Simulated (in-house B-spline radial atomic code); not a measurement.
# Am³⁺: excited configurations

Wanted: excitation energies of Am³⁺ as differences of total energies (ΔSCF).

The numbers are computed with in-house B-spline radial atomic code version 1 (Dirac-Hartree-Fock, average of configuration, Fermi nucleus, basis-set limit), except any that are marked as measured or tabulated.

### 1 The atom as given

- element: americium (Z = 95)
- charge: +3
- electrons: 92
- configuration: [Rn] 5f6
- Hamiltonian: Dirac-Coulomb
- nucleus: Fermi, rms radius 5.905 fm

Outer shells as boxes (Hund's rule):

[Rn] 5f6
```
[Rn] core
5f [↑ ][↑ ][↑ ][↑ ][↑ ][↑ ][  ]
```

The boxes draw the filling by Hund's rule, which heavy ions in jj coupling don't follow; these runs average over all states of the configuration.

Input settings:

```ini
Z = 95
electrons = 92.0
configuration = [Rn] 5f6
hamiltonian = dirac
method = hf
spin_polarised = False
nucleus = fermi
rms_radius = 5.9048
mass_number = 243
atomic_mass = 243.061379889
speed_of_light = 137.035999084
```

This reference run was done before. Its total energy is -30480.401022 hartree, and its levels are (the highest eight at most):

| orbital | occupation | energy (eV) | <r> (bohr) |
| --- | --- | --- | --- |
| 5p3/2 | 4 | -272.95 | 0.7295 |
| 5d3/2 | 4 | -162.01 | 0.8107 |
| 5d5/2 | 6 | -151.40 | 0.8380 |
| 6s1/2 | 2 | -88.119 | 1.394 |
| 6p1/2 | 2 | -63.999 | 1.529 |
| 6p3/2 | 4 | -51.518 | 1.746 |
| 5f5/2 | 2.57143 | -36.711 | 1.211 |
| 5f7/2 | 3.42857 | -35.493 | 1.242 |

### 2 Configuration [Rn] 5f5 8f1

Changes to the settings of step 1:

```diff
@@ -2,3 +2,3 @@
 electrons = 92.0
-configuration = [Rn] 5f6
+configuration = [Rn] 5f5 8f1
 hamiltonian = dirac
```

The program writes no log. Results of the run, from its result record (rounded, main fields):

```text
{
  "status": "converged",
  "scf [iteration, energy, orbital gradient]": [
    [1, -30462.670829, 2.01],
    [2, -30475.7932508, 0.395],
    [3, -30478.9994281, 0.128],
    [4, -30479.3302164, 0.0485],
    [5, -30479.3738587, 0.0151],
    [6, -30479.3783821, 0.00325],
    [7, -30479.3786165, 0.000748],
    [8, -30479.3786348, 9.91e-05],
    [9, -30479.3786351, 1.21e-05],
    [10, -30479.3786351, 2.8e-06],
    [11, -30479.3786351, 1.51e-07]
  ],
  "energy [hartree]": {"total": -30479.3786351, "kinetic": 37916.3775349, "nuclear": -79088.2038009, "coulomb": 11183.6372085, "exact_exchange": -491.189577514},
  "breit [hartree]": {"gaunt": 47.28151, "retardation": -4.968093, "frequency_dependence": -1.175824},
  "qed [hartree]": {"self_energy": 39.00284, "uehling": -10.21648, "wichmann_kroll": 0.5640078},
  "total_with_corrections [hartree]": -30408.8521771,
  "orbitals [hartree, bohr; first row names the columns]": [
    ["name", "occ", "eps", "<r>"],
    ["1s1/2", 2.0, -4628.5691, 0.013016],
    ["2s1/2", 2.0, -883.54218, 0.053774],
    ["2p1/2", 2.0, -852.07424, 0.043395],
    ["2p3/2", 4.0, -686.73382, 0.054004],
    ["3s1/2", 2.0, -229.71807, 0.14008],
    ["3p1/2", 2.0, -215.39391, 0.13146],
    ["3p3/2", 4.0, -176.60097, 0.15043],
    ["3d3/2", 4.0, -154.19605, 0.12967],
    ["3d5/2", 6.0, -146.5266, 0.13522],
    ["4s1/2", 2.0, -62.489955, 0.30362],
    ["4p1/2", 2.0, -55.921885, 0.30156],
    ["4p3/2", 4.0, -45.516962, 0.33743],
    ["4d3/2", 4.0, -35.072865, 0.33313],
    ["4d5/2", 6.0, -33.167248, 0.34388],
    ["5s1/2", 2.0, -15.798695, 0.63022],
    ["5p1/2", 2.0, -13.094228, 0.65321],
    ["5p3/2", 4.0, -10.545868, 0.72821],
    ["4f5/2", 6.0, -19.395108, 0.3307],
    ["4f7/2", 8.0, -18.891637, 0.33593],
    ["5d3/2", 4.0, -6.452015, 0.80759],
    ["5d5/2", 6.0, -6.0602804, 0.83443],
    ["6s1/2", 2.0, -3.6807562, 1.3726],
    ["6p1/2", 2.0, -2.7686363, 1.4953],
    ["6p3/2", 4.0, -2.2812799, 1.6923],
    ["5f5/2", 2.1429, -1.8240551, 1.16],
    ["5f7/2", 2.8571, -1.7767674, 1.1842],
    ["8f5/2", 0.42857, -0.21498332, 12.517],
    ["8f7/2", 0.57143, -0.21446611, 12.554]
  ],
  "sum_r [bohr^k]": {"-1": 832.7012, "1": 58.16771, "2": 223.8919},
  "energy_minus_base [hartree]": 1.02238718,
  "energy_minus_base_with_corrections [hartree]": 1.02735092
}
```

It took 1.9 s on 1 thread, shared host.

energy_minus_base is the energy less that of the reference run.

Radial density 4πr²n(r) and radial functions P(r) = rR(r):

| r (bohr) | 4πr²n | 5f7/2 | 8f7/2 |
| --- | --- | --- | --- |
| 0.00220 | 68.13 | 0.0000 | 0.0000 |
| 0.00370 | 108.7 | 0.0000 | 0.0000 |
| 0.00623 | 143.7 | 0.0000 | 0.0000 |
| 0.0105 | 146.1 | 0.0002 | 0.0000 |
| 0.0177 | 130.9 | 0.0011 | 0.0001 |
| 0.0298 | 167.2 | 0.0066 | 0.0007 |
| 0.0501 | 174.5 | 0.0335 | 0.0034 |
| 0.0844 | 159.0 | 0.1328 | 0.0137 |
| 0.142 | 157.8 | 0.3542 | 0.0363 |
| 0.239 | 124.9 | 0.4940 | 0.0501 |
| 0.403 | 77.82 | 0.0366 | 0.0015 |
| 0.679 | 41.29 | -0.7964 | -0.0816 |
| 1.14 | 17.44 | -0.9368 | -0.0667 |
| 1.93 | 5.144 | -0.4456 | 0.0829 |
| 3.24 | 0.2266 | -0.0849 | 0.2157 |
| 5.46 | 0.01306 | -0.0037 | -0.1116 |
| 9.20 | 0.001700 | -0.0001 | -0.0433 |
| 15.5 | 0.1020 | 0.0009 | 0.3200 |
| 26.1 | 0.0002106 | 0.0000 | 0.0146 |
| 43.9 | 1.629e-11 | 0.0000 | 0.0000 |

On the record's full grid the radial density has clear maxima near r = 0.0081, 0.039, 0.11, 0.31, 7.1, 16 bohr.

### 3 Configuration [Rn] 5f5 8p1

Changes to the settings of step 2:

```diff
@@ -2,3 +2,3 @@
 electrons = 92.0
-configuration = [Rn] 5f5 8f1
+configuration = [Rn] 5f5 8p1
 hamiltonian = dirac
```

Main fields:

```text
{
  "status": "converged",
  "scf [iteration, energy, orbital gradient]": [
    [1, -30462.9253494, 2.01],
    [2, -30475.6609033, 0.4],
    [3, -30479.2267916, 0.127],
    [4, -30479.5581902, 0.0464],
    [5, -30479.5952895, 0.0131],
    [6, -30479.6006182, 0.00375],
    [7, -30479.601014, 0.000787],
    [8, -30479.6010314, 0.000205],
    [9, -30479.6010323, 7.84e-06],
    [10, -30479.6010323, 1.04e-06],
    [11, -30479.6010323, 3.67e-08]
  ],
  "energy [hartree]": {"total": -30479.6010323, "kinetic": 37916.6392957, "nuclear": -79095.1778382, "coulomb": 11190.1350058, "exact_exchange": -491.197495564},
  "breit [hartree]": {"gaunt": 47.2819, "retardation": -4.968152, "frequency_dependence": -1.175843},
  "qed [hartree]": {"self_energy": 39.00289, "uehling": -10.21648, "wichmann_kroll": 0.5640082},
  "total_with_corrections [hartree]": -30409.0742066,
  "orbitals [hartree, bohr; first row names the columns]": [
    ["name", "occ", "eps", "<r>"],
    ["1s1/2", 2.0, -4628.496, 0.013016],
    ["2s1/2", 2.0, -883.46991, 0.053774],
    ["2p1/2", 2.0, -852.00184, 0.043395],
    ["2p3/2", 4.0, -686.66158, 0.054004],
    ["3s1/2", 2.0, -229.64649, 0.14008],
    ["3p1/2", 2.0, -215.32233, 0.13146],
    ["3p3/2", 4.0, -176.52942, 0.15043],
    ["3d3/2", 4.0, -154.12437, 0.12967],
    ["3d5/2", 6.0, -146.45494, 0.13522],
    ["4s1/2", 2.0, -62.41856, 0.30362],
    ["4p1/2", 2.0, -55.850518, 0.30156],
    ["4p3/2", 4.0, -45.445601, 0.33743],
    ["4d3/2", 4.0, -35.001412, 0.33313],
    ["4d5/2", 6.0, -33.095797, 0.34388],
    ["5s1/2", 2.0, -15.727666, 0.63021],
    ["5p1/2", 2.0, -13.023178, 0.6532],
    ["5p3/2", 4.0, -10.474783, 0.72821],
    ["4f5/2", 6.0, -19.323615, 0.3307],
    ["4f7/2", 8.0, -18.820138, 0.33593],
    ["5d3/2", 4.0, -6.3807463, 0.80763],
    ["5d5/2", 6.0, -5.9889854, 0.83447],
    ["6s1/2", 2.0, -3.611232, 1.3727],
    ["6p1/2", 2.0, -2.6993737, 1.4956],
    ["6p3/2", 4.0, -2.212483, 1.6931],
    ["5f5/2", 2.1429, -1.7529208, 1.1614],
    ["5f7/2", 2.8571, -1.7056572, 1.1858],
    ["8p1/2", 0.33333, -0.45611983, 6.4773],
    ["8p3/2", 0.66667, -0.42757285, 6.9237]
  ],
  "sum_r [bohr^k]": {"-1": 832.7746, "1": 52.4161, "2": 97.5682},
  "energy_minus_base [hartree]": 0.799990031,
  "energy_minus_base_with_corrections [hartree]": 0.805321327
}
```

Wall time 1.7 s (1 thread, shared host).

### 4 [Xe] 4f13 5d10 5f6 6s2 6p6 8s1

Changes to the settings of step 3:

```diff
@@ -2,3 +2,3 @@
 electrons = 92.0
-configuration = [Rn] 5f5 8p1
+configuration = [Xe] 4f13 5d10 5f6 6s2 6p6 8s1
 hamiltonian = dirac
```

Main fields:

```text
{
  "status": "converged",
  "scf [iteration, energy, orbital gradient]": [
    [1, -30440.6659883, 2.01],
    [2, -30456.331172, 0.546],
    [3, -30462.4041102, 0.154],
    [4, -30462.8959103, 0.0537],
    [5, -30462.9502268, 0.0165],
    [6, -30462.9573744, 0.0055],
    [7, -30462.9582502, 0.000681],
    [8, -30462.958268, 0.000237],
    [9, -30462.9582696, 1.23e-05],
    [10, -30462.9582696, 1.71e-06],
    [11, -30462.9582696, 2.97e-08]
  ],
  "energy [hartree]": {"total": -30462.9582696, "kinetic": 37903.020799, "nuclear": -79007.0635875, "coulomb": 11129.0763655, "exact_exchange": -487.991846677},
  "breit [hartree]": {"gaunt": 47.2867, "retardation": -4.970085, "frequency_dependence": -1.176642},
  "qed [hartree]": {"self_energy": 39.01031, "uehling": -10.2179, "wichmann_kroll": 0.564086},
  "total_with_corrections [hartree]": -30392.4232923,
  "orbitals [hartree, bohr; first row names the columns]": [
    ["name", "occ", "eps", "<r>"],
    ["1s1/2", 2.0, -4629.4509, 0.013016],
    ["2s1/2", 2.0, -884.49393, 0.053776],
    ["2p1/2", 2.0, -853.0096, 0.043397],
    ["2p3/2", 4.0, -687.68678, 0.054007],
    ["3s1/2", 2.0, -230.73444, 0.14007],
    ["3p1/2", 2.0, -216.40511, 0.13145],
    ["3p3/2", 4.0, -177.60616, 0.1504],
    ["3d3/2", 4.0, -155.19638, 0.12964],
    ["3d5/2", 6.0, -147.52795, 0.13518],
    ["4s1/2", 2.0, -63.263875, 0.30287],
    ["4p1/2", 2.0, -56.689068, 0.30072],
    ["4p3/2", 4.0, -46.207541, 0.33622],
    ["4d3/2", 4.0, -35.749799, 0.33153],
    ["4d5/2", 6.0, -33.823964, 0.34212],
    ["5s1/2", 2.0, -16.047954, 0.62499],
    ["5p1/2", 2.0, -13.323019, 0.647],
    ["5p3/2", 4.0, -10.708012, 0.72073],
    ["4f5/2", 5.5714, -20.152006, 0.32744],
    ["4f7/2", 7.4286, -19.640433, 0.33251],
    ["5d3/2", 4.0, -6.5754874, 0.79594],
    ["5d5/2", 6.0, -6.1684487, 0.82219],
    ["5f5/2", 2.5714, -1.8219566, 1.1212],
    ["5f7/2", 3.4286, -1.7691787, 1.1447],
    ["6s1/2", 2.0, -3.6340831, 1.3589],
    ["6p1/2", 2.0, -2.7099311, 1.4805],
    ["6p3/2", 4.0, -2.2121758, 1.6781],
    ["8s1/2", 1.0, -0.53173239, 5.7602]
  ],
  "sum_r [bohr^k]": {"-1": 831.8472, "1": 51.63933, "2": 83.41756},
  "energy_minus_base [hartree]": 17.4427527,
  "energy_minus_base_with_corrections [hartree]": 17.4562356
}
```

Wall time 1.8 s (1 thread, shared host).

### 5 [Rn] 5f5 9g1

Changes to the settings of step 4:

```diff
@@ -2,3 +2,3 @@
 electrons = 92.0
-configuration = [Xe] 4f13 5d10 5f6 6s2 6p6 8s1
+configuration = [Rn] 5f5 9g1
 hamiltonian = dirac
```

Main fields:

```text
{
  "status": "converged",
  "scf [iteration, energy, orbital gradient]": [
    [1, -30462.4225211, 2.01],
    [2, -30475.6241016, 0.398],
    [3, -30478.8981575, 0.127],
    [4, -30479.2192083, 0.0479],
    [5, -30479.2578194, 0.0138],
    [6, -30479.2629252, 0.00377],
    [7, -30479.2633219, 0.000792],
    [8, -30479.2633408, 0.000192],
    [9, -30479.2633419, 9.46e-06],
    [10, -30479.2633419, 1.35e-06],
    [11, -30479.2633419, 2.38e-08]
  ],
  "energy [hartree]": {"total": -30479.2633419, "kinetic": 37916.2705956, "nuclear": -79083.0090601, "coulomb": 11178.6610456, "exact_exchange": -491.18592306},
  "breit [hartree]": {"gaunt": 47.28157, "retardation": -4.968102, "frequency_dependence": -1.175828},
  "qed [hartree]": {"self_energy": 39.00286, "uehling": -10.21648, "wichmann_kroll": 0.564008},
  "total_with_corrections [hartree]": -30408.7368159,
  "orbitals [hartree, bohr; first row names the columns]": [
    ["name", "occ", "eps", "<r>"],
    ["1s1/2", 2.0, -4628.6239, 0.013016],
    ["2s1/2", 2.0, -883.59713, 0.053774],
    ["2p1/2", 2.0, -852.12915, 0.043395],
    ["2p3/2", 4.0, -686.78877, 0.054004],
    ["3s1/2", 2.0, -229.77319, 0.14008],
    ["3p1/2", 2.0, -215.44901, 0.13146],
    ["3p3/2", 4.0, -176.65607, 0.15043],
    ["3d3/2", 4.0, -154.25113, 0.12967],
    ["3d5/2", 6.0, -146.58168, 0.13522],
    ["4s1/2", 2.0, -62.544959, 0.30362],
    ["4p1/2", 2.0, -55.976884, 0.30156],
    ["4p3/2", 4.0, -45.571931, 0.33742],
    ["4d3/2", 4.0, -35.127823, 0.33312],
    ["4d5/2", 6.0, -33.222199, 0.34388],
    ["5s1/2", 2.0, -15.853404, 0.63021],
    ["5p1/2", 2.0, -13.148866, 0.6532],
    ["5p3/2", 4.0, -10.600384, 0.72819],
    ["4f5/2", 6.0, -19.450049, 0.33069],
    ["4f7/2", 8.0, -18.946573, 0.33593],
    ["5d3/2", 4.0, -6.5063208, 0.80756],
    ["5d5/2", 6.0, -6.1145397, 0.83439],
    ["6s1/2", 2.0, -3.7343738, 1.3723],
    ["6p1/2", 2.0, -2.8219495, 1.4949],
    ["6p3/2", 4.0, -2.3342185, 1.6915],
    ["5f5/2", 2.1429, -1.8777023, 1.1602],
    ["5f7/2", 2.8571, -1.8303727, 1.1844],
    ["9g7/2", 0.44444, -0.09931674, 27.659],
    ["9g9/2", 0.55556, -0.099348515, 27.647]
  ],
  "sum_r [bohr^k]": {"-1": 832.6466, "1": 73.27743, "2": 909.8839},
  "energy_minus_base [hartree]": 1.13768036,
  "energy_minus_base_with_corrections [hartree]": 1.14271208
}
```

Run time: 4.1 s. Hardware: 1 thread, shared host.

### 6 Run with [Xe] 4f13 5d10 5f6 6s2 6p6 10d1

Changes to the settings of step 5:

```diff
@@ -2,3 +2,3 @@
 electrons = 92.0
-configuration = [Rn] 5f5 9g1
+configuration = [Xe] 4f13 5d10 5f6 6s2 6p6 10d1
 hamiltonian = dirac
```

Main fields:

```text
{
  "status": "converged",
  "scf [iteration, energy, orbital gradient]": [
    [1, -30440.083692, 2.01],
    [2, -30456.268538, 0.523],
    [3, -30462.0535281, 0.156],
    [4, -30462.5288108, 0.0581],
    [5, -30462.5821109, 0.0171],
    [6, -30462.589267, 0.00563],
    [7, -30462.5901714, 0.000672],
    [8, -30462.5901893, 0.000254],
    [9, -30462.5901913, 1.3e-05],
    [10, -30462.5901913, 2.04e-06],
    [11, -30462.5901913, 3.4e-08]
  ],
  "energy [hartree]": {"total": -30462.5901913, "kinetic": 37902.5327847, "nuclear": -78994.5768368, "coulomb": 11117.4356003, "exact_exchange": -487.981739496},
  "breit [hartree]": {"gaunt": 47.28641, "retardation": -4.97006, "frequency_dependence": -1.176663},
  "qed [hartree]": {"self_energy": 39.00979, "uehling": -10.21776, "wichmann_kroll": 0.5640786},
  "total_with_corrections [hartree]": -30392.0558771,
  "orbitals [hartree, bohr; first row names the columns]": [
    ["name", "occ", "eps", "<r>"],
    ["1s1/2", 2.0, -4629.5805, 0.013016],
    ["2s1/2", 2.0, -884.62256, 0.053776],
    ["2p1/2", 2.0, -853.13854, 0.043397],
    ["2p3/2", 4.0, -687.8156, 0.054007],
    ["3s1/2", 2.0, -230.86265, 0.14007],
    ["3p1/2", 2.0, -216.53356, 0.13145],
    ["3p3/2", 4.0, -177.7346, 0.1504],
    ["3d3/2", 4.0, -155.32488, 0.12964],
    ["3d5/2", 6.0, -147.65644, 0.13518],
    ["4s1/2", 2.0, -63.391826, 0.30287],
    ["4p1/2", 2.0, -56.81733, 0.30072],
    ["4p3/2", 4.0, -46.335774, 0.33622],
    ["4d3/2", 4.0, -35.878086, 0.33153],
    ["4d5/2", 6.0, -33.952245, 0.34212],
    ["5s1/2", 2.0, -16.175216, 0.625],
    ["5p1/2", 2.0, -13.450811, 0.64699],
    ["5p3/2", 4.0, -10.835671, 0.72069],
    ["4f5/2", 5.5714, -20.280305, 0.32743],
    ["4f7/2", 7.4286, -19.768734, 0.33251],
    ["5d3/2", 4.0, -6.7030722, 0.79588],
    ["5d5/2", 6.0, -6.2959865, 0.82212],
    ["5f5/2", 2.5714, -1.9488572, 1.1202],
    ["5f7/2", 3.4286, -1.8960202, 1.1435],
    ["6s1/2", 2.0, -3.7586006, 1.3589],
    ["6p1/2", 2.0, -2.835159, 1.4791],
    ["6p3/2", 4.0, -2.3362329, 1.6752],
    ["10d3/2", 0.4, -0.16444731, 17.608],
    ["10d5/2", 0.6, -0.16283689, 17.79]
  ],
  "sum_r [bohr^k]": {"-1": 831.7157, "1": 63.57427, "2": 397.2716},
  "energy_minus_base [hartree]": 17.810831,
  "energy_minus_base_with_corrections [hartree]": 17.8236509
}
```

It took 1.9 s on 1 thread, shared host.

### 7 Configuration [Rn] 5f5 5g1

Changes to the settings of step 6:

```diff
@@ -2,3 +2,3 @@
 electrons = 92.0
-configuration = [Xe] 4f13 5d10 5f6 6s2 6p6 10d1
+configuration = [Rn] 5f5 5g1
 hamiltonian = dirac
```

Main fields:

```text
{
  "status": "converged",
  "scf [iteration, energy, orbital gradient]": [
    [1, -30462.6871983, 2.01],
    [2, -30473.8609381, 0.417],
    [3, -30479.1670358, 0.11],
    [4, -30479.4493524, 0.0414],
    [5, -30479.4815855, 0.0108],
    [6, -30479.4849803, 0.00272],
    [7, -30479.4851652, 0.000802],
    [8, -30479.4851851, 0.000175],
    [9, -30479.4851859, 6.52e-06],
    [10, -30479.4851859, 9.32e-07]
  ],
  "energy [hartree]": {"total": -30479.4851859, "kinetic": 37916.4927163, "nuclear": -79093.6059148, "coulomb": 11188.8139184, "exact_exchange": -491.18590593},
  "breit [hartree]": {"gaunt": 47.28157, "retardation": -4.968102, "frequency_dependence": -1.175827},
  "qed [hartree]": {"self_energy": 39.00286, "uehling": -10.21648, "wichmann_kroll": 0.564008},
  "total_with_corrections [hartree]": -30408.958661,
  "orbitals [hartree, bohr; first row names the columns]": [
    ["name", "occ", "eps", "<r>"],
    ["1s1/2", 2.0, -4628.5123, 0.013016],
    ["2s1/2", 2.0, -883.48558, 0.053774],
    ["2p1/2", 2.0, -852.0176, 0.043395],
    ["2p3/2", 4.0, -686.67722, 0.054004],
    ["3s1/2", 2.0, -229.66164, 0.14008],
    ["3p1/2", 2.0, -215.33746, 0.13146],
    ["3p3/2", 4.0, -176.54452, 0.15043],
    ["3d3/2", 4.0, -154.13958, 0.12967],
    ["3d5/2", 6.0, -146.47013, 0.13522],
    ["4s1/2", 2.0, -62.433401, 0.30362],
    ["4p1/2", 2.0, -55.865326, 0.30156],
    ["4p3/2", 4.0, -45.460371, 0.33742],
    ["4d3/2", 4.0, -35.016264, 0.33312],
    ["4d5/2", 6.0, -33.11064, 0.34388],
    ["5s1/2", 2.0, -15.741828, 0.63021],
    ["5p1/2", 2.0, -13.03729, 0.6532],
    ["5p3/2", 4.0, -10.4888, 0.72819],
    ["4f5/2", 6.0, -19.338491, 0.33069],
    ["4f7/2", 8.0, -18.835014, 0.33593],
    ["5d3/2", 4.0, -6.3947318, 0.80756],
    ["5d5/2", 6.0, -6.002947, 0.83439],
    ["6s1/2", 2.0, -3.6227278, 1.3723],
    ["6p1/2", 2.0, -2.7103189, 1.4949],
    ["6p3/2", 4.0, -2.2226077, 1.6916],
    ["5f5/2", 2.1429, -1.7660932, 1.1602],
    ["5f7/2", 2.8571, -1.7187638, 1.1844],
    ["5g7/2", 0.44444, -0.32113608, 6.809],
    ["5g9/2", 0.55556, -0.32121429, 6.8047]
  ],
  "sum_r [bohr^k]": {"-1": 832.7581, "1": 52.43259, "2": 97.22178},
  "energy_minus_base [hartree]": 0.915836399,
  "energy_minus_base_with_corrections [hartree]": 0.920867015
}
```

It took 1.9 s on 1 thread, shared host.

### 8 The excitation energies

| net move | configuration | energy above the reference (eV) | with Breit, QED, recoil (eV) | largest <r> (bohr) |
| --- | --- | --- | --- | --- |
| 5f → 8p | [Rn] 5f5 8p1 | 21.769 | 21.914 | 6.92 |
| 5f → 5g | [Rn] 5f5 5g1 | 24.921 | 25.058 | 6.81 |
| 5f → 8f | [Rn] 5f5 8f1 | 27.821 | 27.956 | 12.6 |
| 5f → 9g | [Rn] 5f5 9g1 | 30.958 | 31.095 | 27.7 |
| 4f → 8s | [Xe] 4f13 5d10 5f6 6s2 6p6 8s1 | 474.64 | 475.01 | 5.76 |
| 4f → 10d | [Xe] 4f13 5d10 5f6 6s2 6p6 10d1 | 484.66 | 485.01 | 17.8 |

Quantum defects of the promoted electron, δ = n − ζ/√(−2ε) with ζ = 4 and ε its orbital energy in hartree:

| promotion | δ |
| --- | --- |
| 5f → 8p | 3.722 |
| 5f → 8f | 1.896 |
| 5f → 9g | 0.026 |
| 4f → 8s | 4.121 |
| 4f → 10d | 3.005 |

What this shows: The energies run from 21.769 eV (5f → 8p) to 484.66 eV (4f → 10d). Koopmans' estimate of the ionisation threshold is 35.493 eV; 2 configurations exceed it by over 2 % and could autoionise. Of those tabulated, the defect is largest for 8s (4.12) and least for 9g (0.03): low angular momentum penetrates the core, high angular momentum stays outside it. Two partly filled shells share a symmetry and can mix in the average, which may lower the energy, for: 5f → 8f; 4f → 8s; 4f → 10d. These are averages over configurations, without correlation, not spectroscopic levels.
